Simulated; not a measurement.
**InPd: energies, forces and stress near the listed structure**

Aim: see how energy, forces, stress and gap of InPd answer to moves of single atoms, further strains and shifts, distortions that keep the symmetry, other functionals. Nothing is relaxed unless a step says so.

Program: an electronic-structure code. Level of theory: DFT PBE, scalar-relativistic, plane waves, PAW. These are calculated values, not measurements.

## Step 1: The structure to begin with

The structure is cubic, space group Pm-3m (No. 221). The conventional cell has a = 3.272 Å, b = 3.272 Å, c = 3.272 Å, α = 90.00°, β = 90.00°, γ = 90.00°. Around In (site symmetry m-3m) lie 8 Pd at 2.83 Å. Pd (site symmetry m-3m) has 8 In at 2.83 Å as nearest neighbours.

As a file:

```cif
data_structure
_symmetry_space_group_name_H-M 'Pm-3m'
_symmetry_Int_Tables_number 221
_cell_length_a 3.2719
_cell_length_b 3.2719
_cell_length_c 3.2719
_cell_angle_alpha 90.000
_cell_angle_beta 90.000
_cell_angle_gamma 90.000
_cell_volume 35.03
loop_
_atom_site_label
_atom_site_type_symbol
_atom_site_symmetry_multiplicity
_atom_site_Wyckoff_symbol
_atom_site_fract_x
_atom_site_fract_y
_atom_site_fract_z
_atom_site_occupancy
In1 In 1 a 0.00000 0.00000 0.00000 1
Pd1 Pd 1 b 0.50000 0.50000 0.50000 1
```

The structure comes from the Materials Project (structure only).

## Step 2: A single atom displaced

What differs from the listed cell: atom 1 (In) moved by 0.15 Å.

Contents of input.yaml:

```yaml
crystal:
  lattice:
    - [3.27188478, 0.0, 0.0]
    - [0.0, 3.27188478, 0.0]
    - [0.0, 0.0, 3.27188478]
  atoms:
    - { symbol: In, position: [0.0199731972, -0.0149883029, -0.0384457304] }
    - { symbol: Pd, position: [0.5, 0.5, 0.5] }
basis:
  ecutwfc: 420
kpoints:
  mp_grid: { grid: [12, 12, 12] }
hamiltonian:
  xc: pbe
scf:
  occupations: { method: gaussian, width: 0.1 }
output:
  forces: true
  stress: true
  eigenvalues: true
```

Command:

```sh
$ dft run input.yaml --threads 1 --pin off --max-ram 1331MiB --backend cpu --events-out ev --progress --plain --runs-dir out
```

The program printed (excerpt; [...] marks lines left out):

```text
Warning: RAYON_NUM_THREADS=1 ignored (pool sized by the plan → 1); use --threads N
[...]
Pseudopotentials: kind: paw
Pseudopotential: In, paw, valence charge 13, recommended cutoff 420 eV (normal), In.paw
Pseudopotential: Pd, paw, valence charge 18, recommended cutoff 420 eV (normal), Pd.paw
Functional definition: PBE
[...]
Crystal: 2 atoms, lattice volume = 35.026 Å³
Basis set: ecut = 420 eV, 691 PW (Γ), exchange–correlation on 48×48×48 points (8 copies of the dense FFT grid, shifted against one another)
Bands: 20, of which v1, the nominal top of the filled ones, is band 16 counted from 1 (15 counted from 0)
Symmetry: 1 space group operations
Space group: P1 (ITA 1), of the structure as read, at distance tolerance 3.3e-5 Å
k-points: 868 of 1728 (time reversal used)
[...]
SCF iter   1: F=—  HF=-12571.610983 eV  |F-HF|=—  |Δ(HF+E_count)|=         —  Δρ=1.87e-3  dr2=1.28e-3  ethr=1.77e-3  ⟨swp⟩=5.8  Hψ=77356  notcnv=0
[...]
SCF iter   6: F=-12571.611420 eV  HF=-12571.611420 eV  |F-HF|=6.98e-9  |Δ(HF+E_count)|=   7.31e-9  Δρ=5.35e-6  dr2=9.92e-9  ethr=1.26e-10  ⟨swp⟩=3.0  Hψ=65456  notcnv=0
[...]
SCF converged after 6 iterations
Free energy (F): -12571.611420 eV
[...]
E sigma→0 (E₀):  -12571.609810 eV
Entropy (-TS):   -0.003221 eV (-1.611 meV/atom)
Fermi energy:    16.779872 eV
[...]
--- Forces (eV/Å), atoms counted from 1 ---
  atom   1  In    -0.29506464     0.22336839     0.53880875
  atom   2  Pd     0.29512483    -0.22341355    -0.53891162
[...]
--- Stress (GPa, compression-positive) ---
        4.914698      -0.337723      -0.822677
       -0.337723       4.993339       0.621925
       -0.822677       0.621925       4.452781
  P = ⅓ Tr σ = 4.7869 GPa (47.869 kbar)
--- Band table (eV; the first three rows and the last of 868) ---
  k-point 0: bands = ["-67.7824", "-33.5358", "-33.5314", "-33.5255", "1.7822", "1.7831", "2.1825", "2.1945", "2.1968", "6.6899", "12.9009", "12.9113", "14.4486", "14.4545", "14.4565", "21.0023", "21.0118", "21.0683", "26.1015", "27.2659"]
[...]
```

Wall time 88 s (1 thread of an x86-64 CPU, shared host); peak memory 0.85 GiB.

## Step 3: Another functional, on a distorted cell: r2SCAN

What differs from the listed cell: strain xx, yy, zz, yz, xz, xy = +0.4, +0.4, +0.4, +0.0, +0.0, +0.0 %.

Contents of input.yaml:

```yaml
crystal:
  lattice:
    - [3.2844160987, 0.0, 0.0]
    - [0.0, 3.2844160987, 0.0]
    - [0.0, 0.0, 3.2844160987]
  atoms:
    - { symbol: In, position: [0.0, 0.0, 0.0] }
    - { symbol: Pd, position: [0.5, 0.5, 0.5] }
basis:
  ecutwfc: 500
kpoints:
  mp_grid: { grid: [14, 14, 14] }
hamiltonian:
  xc: r2scan
scf:
  occupations: { method: gaussian, width: 0.1 }
output:
  forces: true
  stress: true
  eigenvalues: true
  populations: true
```

Command:

```sh
$ dft run input.yaml --threads 1 --pin off --max-ram 1331MiB --backend cpu --events-out ev --progress --plain --runs-dir out
```

The program printed (excerpt; [...] marks lines left out):

```text
Warning: RAYON_NUM_THREADS=1 ignored (pool sized by the plan → 1); use --threads N
[...]
[... 1 set-up line as earlier in the session ...]
Pseudopotential: In, paw, valence charge 13, recommended cutoff 500 eV (meta_gga), In.paw
Pseudopotential: Pd, paw, valence charge 18, recommended cutoff 500 eV (meta_gga), Pd.paw
Functional definition: r2SCAN
[...]
Crystal: 2 atoms, lattice volume = 35.430 Å³
Basis set: ecut = 500 eV, 895 PW (Γ), exchange–correlation on 96×96×96 points (64 copies of the dense FFT grid, shifted against one another)
Bands: 20, of which v1, the nominal top of the filled ones, is band 16 counted from 1 (15 counted from 0)
Symmetry: 48 space group operations
Space group: Pm-3m (ITA 221), of the structure as read, at distance tolerance 3.3e-5 Å
k-points: 120 of 2744
[...]
SCF converged after 7 iterations
Free energy (F): -12598.699903 eV
[...]
E sigma→0 (E₀):  -12598.698459 eV
Entropy (-TS):   -0.002887 eV (-1.444 meV/atom)
Fermi energy:    16.488747 eV
[...]
--- Forces (eV/Å), atoms counted from 1 ---
  atom   1  In    -0.00000000    -0.00000000    -0.00000000
  atom   2  Pd     0.00000000    -0.00000000    -0.00000000
[...]
--- Stress (GPa, compression-positive) ---
       -2.076930      -0.000000       0.000000
        0.000000      -2.076930       0.000000
        0.000000       0.000000      -2.076930
  P = ⅓ Tr σ = -2.0769 GPa (-20.769 kbar)
--- Band table (eV; the first three rows and the last of 120) ---
  k-point 0: bands = ["-70.5161", "-35.4303", "-35.4303", "-35.4303", "0.8124", "0.8124", "1.2243", "1.2243", "1.2243", "6.0620", "12.4366", "12.4366", "14.0128", "14.0128", "14.0128", "20.8931", "20.8931", "20.8931", "26.3728", "27.2166"]
[...]
--- Löwdin populations: 2 sites ---
  site symbol       q [e]
     0     In     13.4633
     1     Pd     17.4417
  spilling = 0.003063 (of n_electrons = 31.000000)
```

Run time: 23 s. Hardware: 1 thread of an x86-64 CPU, shared host; peak memory 0.45 GiB.

Site by site:

| atom | Löwdin electrons |
| --- | --- |
| In1 | 13.46 |
| Pd2 | 17.44 |

## Step 4: A change within a subgroup

The change: strain xx, yy, zz, yz, xz, xy = +4.7, +4.7, +4.7, -6.0, -6.0, +6.0 %.

Contents of input.yaml:

```yaml
crystal:
  lattice:
    - [3.4257942401, 0.1963130868, -0.1963130868]
    - [0.1963130868, 3.4257942401, -0.1963130868]
    - [-0.1963130868, -0.1963130868, 3.4257942401]
  atoms:
    - { symbol: In, position: [0.0, 0.0, 0.0] }
    - { symbol: Pd, position: [0.5, 0.5, 0.5] }
basis:
  ecutwfc: 420
kpoints:
  mp_grid: { grid: [12, 12, 12] }
hamiltonian:
  xc: pbe
scf:
  occupations: { method: gaussian, width: 0.1 }
output:
  forces: true
  stress: true
  eigenvalues: true
```

Command:

```sh
$ dft run input.yaml --threads 1 --pin off --max-ram 1331MiB --backend cpu --events-out ev --progress --plain --runs-dir out
```

The program printed (excerpt; [...] marks lines left out):

```text
Warning: RAYON_NUM_THREADS=1 ignored (pool sized by the plan → 1); use --threads N
[...]
[... 4 set-up lines as earlier in the session ...]
[...]
Crystal: 2 atoms, lattice volume = 39.824 Å³
Basis set: ecut = 420 eV, 799 PW (Γ), exchange–correlation on 48×48×48 points (8 copies of the dense FFT grid, shifted against one another)
Bands: 20, of which v1, the nominal top of the filled ones, is band 16 counted from 1 (15 counted from 0)
Symmetry: 12 space group operations
Space group: R-3m (ITA 166), of the structure as read, at distance tolerance 3.4e-5 Å
k-points: 189 of 1728
[...]
SCF iter   1: F=—  HF=-12571.515885 eV  |F-HF|=—  |Δ(HF+E_count)|=         —  Δρ=2.47e-3  dr2=4.05e-4  ethr=1.77e-3  ⟨swp⟩=5.7  Hψ=16691  notcnv=0
[...]
SCF iter   6: F=-12571.516636 eV  HF=-12571.516636 eV  |F-HF|=1.29e-9  |Δ(HF+E_count)|=   7.85e-8  Δρ=6.39e-6  dr2=1.28e-8  ethr=3.23e-10  ⟨swp⟩=4.1  Hψ=14156  notcnv=0
[...]
SCF converged after 6 iterations
Free energy (F): -12571.516636 eV
[...]
E sigma→0 (E₀):  -12571.514454 eV
Entropy (-TS):   -0.004364 eV (-2.182 meV/atom)
Fermi energy:    14.081223 eV
[...]
--- Forces (eV/Å), atoms counted from 1 ---
  atom   1  In     0.00000000     0.00000000     0.00000000
  atom   2  Pd     0.00000000     0.00000000    -0.00000000
[...]
--- Stress (GPa, compression-positive) ---
       -6.004578      -0.974693       0.974693
       -0.974693      -6.004578       0.974693
        0.974693       0.974693      -6.004578
  P = ⅓ Tr σ = -6.0046 GPa (-60.046 kbar)
--- Band table (eV; the first three rows and the last of 189) ---
  k-point 0: bands = ["-70.0999", "-35.8788", "-35.8788", "-35.7813", "-0.5009", "-0.5009", "-0.2663", "-0.2663", "-0.2181", "5.0896", "10.9045", "10.9045", "11.9865", "11.9865", "12.1453", "18.0491", "18.0491", "18.8500", "22.3335", "24.0871"]
[...]
```

Run time: 15 s. Hardware: 1 thread of an x86-64 CPU, shared host; peak memory 0.43 GiB.

## Step 5: A distortion that keeps the symmetry

Against the listed cell: strain xx, yy, zz, yz, xz, xy = -1.2, -1.2, -1.2, +0.0, +0.0, +0.0 %.

Contents of input.yaml:

```yaml
crystal:
  lattice:
    - [3.2341926673, 0.0, 0.0]
    - [0.0, 3.2341926673, 0.0]
    - [0.0, 0.0, 3.2341926673]
  atoms:
    - { symbol: In, position: [0.0, 0.0, 0.0] }
    - { symbol: Pd, position: [0.5, 0.5, 0.5] }
basis:
  ecutwfc: 420
kpoints:
  mp_grid: { grid: [14, 14, 14] }
hamiltonian:
  xc: pbe
scf:
  occupations: { method: gaussian, width: 0.1 }
output:
  forces: true
  stress: true
  eigenvalues: true
```

Command:

```sh
$ dft run input.yaml --threads 1 --pin off --max-ram 1331MiB --backend cpu --events-out ev --progress --plain --runs-dir out
```

The program printed (excerpt; [...] marks lines left out):

```text
Warning: RAYON_NUM_THREADS=1 ignored (pool sized by the plan → 1); use --threads N
[...]
[... 4 set-up lines as earlier in the session ...]
[...]
Crystal: 2 atoms, lattice volume = 33.830 Å³
Basis set: ecut = 420 eV, 691 PW (Γ), exchange–correlation on 48×48×48 points (8 copies of the dense FFT grid, shifted against one another)
Bands: 20, of which v1, the nominal top of the filled ones, is band 16 counted from 1 (15 counted from 0)
[... 1 set-up line as earlier in the session ...]
Space group: Pm-3m (ITA 221), of the structure as read, at distance tolerance 3.2e-5 Å
k-points: 120 of 2744
[...]
SCF iter   1: F=—  HF=-12571.614907 eV  |F-HF|=—  |Δ(HF+E_count)|=         —  Δρ=1.85e-3  dr2=9.66e-4  ethr=1.77e-3  ⟨swp⟩=5.8  Hψ=10821  notcnv=0
[...]
SCF iter   6: F=-12571.615314 eV  HF=-12571.615314 eV  |F-HF|=1.78e-10  |Δ(HF+E_count)|=   6.04e-9  Δρ=1.20e-6  dr2=2.55e-10  ethr=1.36e-11  ⟨swp⟩=3.0  Hψ=7544  notcnv=0
[...]
SCF converged after 6 iterations
Free energy (F): -12571.615314 eV
[...]
E sigma→0 (E₀):  -12571.613787 eV
Entropy (-TS):   -0.003055 eV (-1.527 meV/atom)
Fermi energy:    17.606667 eV
[...]
--- Forces (eV/Å), atoms counted from 1 ---
  atom   1  In    -0.00000000     0.00000000     0.00000000
  atom   2  Pd     0.00000000     0.00000000    -0.00000000
[...]
--- Stress (GPa, compression-positive) ---
        8.710702      -0.000000       0.000000
       -0.000000       8.710702       0.000000
        0.000000       0.000000       8.710702
  P = ⅓ Tr σ = 8.7107 GPa (87.107 kbar)
--- Band table (eV; the first three rows and the last of 120) ---
  k-point 0: bands = ["-67.1106", "-32.8591", "-32.8591", "-32.8591", "2.4531", "2.4531", "2.9055", "2.9055", "2.9055", "7.1652", "13.5270", "13.5270", "15.1586", "15.1586", "15.1586", "21.8031", "21.8031", "21.8031", "27.3918", "28.3342"]
[...]
```

Wall time 8.4 s (1 thread of an x86-64 CPU, shared host); peak memory 0.38 GiB.

[end of part 1 of 2]
